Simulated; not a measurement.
# interstitial Si in SiO2: molecular dynamics, part 3 of 3

Aim: see whether the interstitial stays in its void or moves on. The start is relaxed first. Runs: 140 steps of 1.5 fs under a Langevin thermostat at 900 K; 210 steps of 1 fs at constant energy, with velocities drawn for 1260 K. The host cell (P4_2/mnm) has 24 atoms; the extra atom is the last.

DFT PBE, plane waves, PAW, scalar-relativistic, no spin polarisation. Earlier steps stand in the parts before.

**11. Frames from the trajectory**

Positions (Å) and forces (eV/Å):

```xyz
25
Lattice="-4.152 -4.152 0.000 4.152 -4.152 0.000 0.000 0.000 5.318" Properties=species:S:1:pos:R:3:forces:R:3 pbc="T T T" time_fs=52.0 T=1059 dE=0.6249
Si   -0.213   -4.209   -0.120   -0.942    0.336    1.370
Si    1.998   -2.160    1.316   -0.062   -1.145   -1.203
O     1.010   -2.826    0.074   -2.675   -1.844   -0.738
O     1.004   -0.720    1.267   -2.268   -0.274   -0.490
O    -1.339   -5.740   -0.095    2.042    2.318    0.536
O     3.276   -3.461    1.403   -0.162    2.510   -0.618
Si   -0.319   -4.215    2.480    0.792    0.780    0.650
Si    1.827   -2.334    3.977    0.836   -0.586   -1.693
O     0.872   -2.773    2.402   -0.368   -1.186    2.534
O     1.055   -0.808    3.913   -2.593   -0.028    1.333
O    -1.399   -5.576    2.572    1.696    0.297    1.124
O     3.868   -3.317    3.947   -0.311    0.969    0.662
Si    0.055    0.033    0.057    1.672   -0.750    3.147
Si   -2.115   -2.008    1.321    0.344    0.966    1.243
O    -3.006   -2.781    0.215   -1.108   -1.667   -2.231
O     0.742   -4.968    1.313   -1.397    1.056   -1.019
O    -1.270   -1.079    0.229    3.051   -0.056   -1.419
O    -1.115   -3.508    1.200    1.299    0.757   -0.720
Si    0.099   -0.119    2.619    2.620    0.863   -3.154
Si   -2.536   -2.505    3.994    0.466   -2.115   -0.739
O    -2.956   -2.895    2.429    0.745    0.440    1.969
O     0.432   -4.851    3.802   -0.127   -0.568    0.524
O    -1.230   -1.141    2.640    2.350   -1.349   -3.301
O    -0.999   -3.307    3.899   -1.698   -0.565    0.819
Si    2.239   -4.688    3.980   -4.202    0.840    1.414
25
Lattice="-4.152 -4.152 0.000 4.152 -4.152 0.000 0.000 0.000 5.318" Properties=species:S:1:pos:R:3:forces:R:3 pbc="T T T" time_fs=105.0 T=962 dE=0.9291
Si   -0.440   -4.255    0.090    0.603    1.681   -1.786
Si    1.885   -2.230    1.228    0.840   -1.465    2.306
O     0.922   -2.942    0.037   -0.479    1.462   -0.384
O     0.889   -0.684    1.280    2.325   -4.753    0.882
O    -1.461   -5.620    0.017   -0.014    0.556   -0.538
O     3.203   -3.485    1.198    0.775    2.776    0.686
Si   -0.161   -4.270    2.639   -2.702    0.717    1.519
Si    1.939   -2.298    3.939    0.033   -0.164   -0.309
O     1.054   -2.927    2.600   -2.017    0.552   -0.840
O     0.904   -0.807    3.906   -0.148   -1.587    0.220
O    -1.378   -5.635    2.510    0.817    0.471    1.431
O     3.869   -3.165    3.993    0.677   -0.343   -1.131
Si    0.168   -0.092    0.014   -0.188    4.757   -1.987
Si   -1.927   -1.827    1.314   -3.636   -3.538   -2.225
O    -2.784   -2.864    0.138   -0.908    0.684    0.215
O     0.809   -4.927    1.398   -0.559   -0.790   -1.031
O    -1.138   -1.125   -0.031    0.479   -1.964    0.690
O    -0.914   -3.431    1.351   -1.634    1.972    2.062
Si    0.107   -0.001    2.525   -0.012    2.493    0.534
Si   -2.625   -2.479    3.828    0.687   -0.503    4.916
O    -2.937   -2.866    2.362   -0.321    0.083   -2.695
O     0.233   -4.950    4.180    2.663   -0.514   -3.126
O    -1.129   -1.072    2.499    1.579   -1.544    0.948
O    -1.277   -3.489    3.898    2.646    0.081   -0.157
Si    2.136   -4.616    3.977   -1.505   -1.121   -0.199
25
Lattice="-4.152 -4.152 0.000 4.152 -4.152 0.000 0.000 0.000 5.318" Properties=species:S:1:pos:R:3:forces:R:3 pbc="T T T" time_fs=158.0 T=1072 dE=0.5851
Si   -0.097   -4.170    0.023   -2.224    2.621   -1.404
Si    2.083   -2.032    1.275   -2.088   -3.137    2.576
O     1.122   -2.870    0.132   -0.804   -1.261   -1.428
O     0.885   -0.860    1.301   -4.064    0.815   -0.680
O    -1.440   -5.469   -0.078    2.797    1.284   -0.713
O     3.369   -3.259    1.348    0.913    0.625   -1.327
Si   -0.376   -4.083    2.545    1.984    0.735    2.932
Si    2.050   -2.343    4.042   -1.739   -1.726   -2.933
O     1.228   -2.961    2.537   -1.288    0.490   -0.128
O     0.648   -0.996    3.906    0.372    1.163    1.567
O    -1.510   -5.339    2.602    2.574   -0.967    1.738
O     3.905   -3.106    3.931    0.674    1.094    0.806
Si    0.024   -0.075    0.049   -0.223   -0.288    0.040
Si   -2.239   -1.863    1.255    1.585   -4.180    1.368
O    -2.784   -3.074    0.154   -2.196   -0.522    3.883
O     0.619   -5.021    1.319   -0.551   -0.749   -0.520
O    -1.338   -1.107    0.135    1.335    0.331   -0.466
O    -0.903   -3.395    1.226   -0.411    2.236   -0.750
Si    0.030   -0.018    2.584    0.173   -1.351   -1.312
Si   -2.582   -2.777    3.980    1.602    2.126   -2.759
O    -2.760   -3.137    2.429   -0.551    1.444   -2.002
O     0.469   -4.687    3.879   -2.679   -1.569    0.225
O    -1.329   -1.079    2.407    0.574   -0.551    0.542
O    -1.018   -3.322    3.959    0.079    0.298    0.488
Si    2.019   -4.885    3.886    4.157    1.040    0.258
25
Lattice="-4.152 -4.152 0.000 4.152 -4.152 0.000 0.000 0.000 5.318" Properties=species:S:1:pos:R:3:forces:R:3 pbc="T T T" time_fs=210.0 T=1158 dE=0.3167
Si   -0.277   -4.192   -0.068    0.530    2.854    0.722
Si    1.845   -2.151    1.188    2.960    2.537    3.310
O     1.245   -2.954   -0.059   -1.787   -0.133   -0.391
O     0.727   -0.856    1.267   -0.454   -2.745    0.761
O    -1.450   -5.253   -0.138   -2.362   -5.097    1.616
O     3.311   -3.244    1.394   -0.365    1.318   -0.501
Si   -0.218   -4.216    2.494   -0.215    2.393    1.654
Si    2.182   -2.445    3.861    1.251    1.041   -0.341
O     1.005   -2.800    2.611    0.928   -0.206   -1.647
O     0.709   -0.750    4.035   -0.807   -0.120   -1.877
O    -1.428   -5.318    2.631   -1.778   -3.192   -0.783
O     3.949   -2.798    4.038   -0.857   -1.520    0.333
Si    0.028    0.030    0.037   -2.552    0.200    0.901
Si   -2.140   -2.064    1.333    0.326    0.502   -0.771
O    -2.794   -3.193    0.273    0.351    2.755   -2.617
O     0.685   -5.031    1.274   -0.934    0.051    0.155
O    -1.395   -0.965    0.275    0.794   -0.506   -2.457
O    -0.905   -3.329    1.245    2.795    0.495   -0.062
Si   -0.020   -0.088    2.584   -0.041    1.209    0.206
Si   -2.526   -2.771    3.979   -0.134    0.915    0.787
O    -2.812   -3.146    2.393   -0.998    0.417    2.393
O     0.502   -4.680    3.930    0.125   -1.484   -1.520
O    -1.298   -1.213    2.548    0.841   -0.004   -1.408
O    -0.979   -3.278    3.925    0.251   -0.088    0.280
Si    2.091   -4.848    3.970    2.133   -1.591    1.256
```

Reading of run 2. The temperature starts at 1260 K and averages 1065 K in the second half, where it ranges from 809 to 1268 K. The total energy strays from its start by at most 0.25 meV/atom, 0.2 % of the mean kinetic energy, so a step of 1 fs is short enough over this time. The farthest move is 0.48 Å, against a mean nearest distance of 1.7 Å at the start: no atom has changed site so far. The interstitial Si25 strays up to 0.33 Å from where this run began and ends 0.13 Å from it (the host's drift taken out), so it has kept its site.

**12. Summary of results**

What follows sums up all 3 parts.

```
                                    quantity                                     value
                     relaxation of the start                 13 moves, 17.966 eV lower
                               run 1: length                       140 steps of 1.5 fs
     run 1: temperature, first and last step                            864 and 1051 K
             run 1: temperature, second half            mean 982 K, from 714 to 1446 K
        run 1: potential energy, second half  +114 meV/atom from this run's first step
run 1: mean square displacement, second half                      O 0.018, Si 0.011 Å²
                               run 2: length                         210 steps of 1 fs
     run 2: temperature, first and last step                           1260 and 1158 K
             run 2: temperature, second half           mean 1065 K, from 809 to 1268 K
        run 2: potential energy, second half   +24 meV/atom from this run's first step
   run 2: largest change of the total energy                             0.25 meV/atom
run 2: mean square displacement, second half                      O 0.034, Si 0.029 Å²
```

Mean temperatures of the second halves: 982 K, 1065 K. In the last run: the interstitial Si25 strays up to 0.33 Å from where this run began and ends 0.13 Å from it (the host's drift taken out), so it has kept its site. Averages from a run of 210 fs with 25 atoms are rough. The settings are cheap ones for dynamics (low accuracy level or one k-point).

Wall time of the runs with 25 atoms in the input: PBE relaxation, 2.4 min; PBE dynamics run (2 runs), 17 to 18 min each. They ran on one thread of Arm Neoverse V1. Launch command: `dft run input.yaml --threads 1 --pin off --max-ram 3072MiB --backend cpu --events-out ev --progress --plain --runs-dir out`. This isn't a like-for-like benchmark. The machines were shared, and the program was a development build.
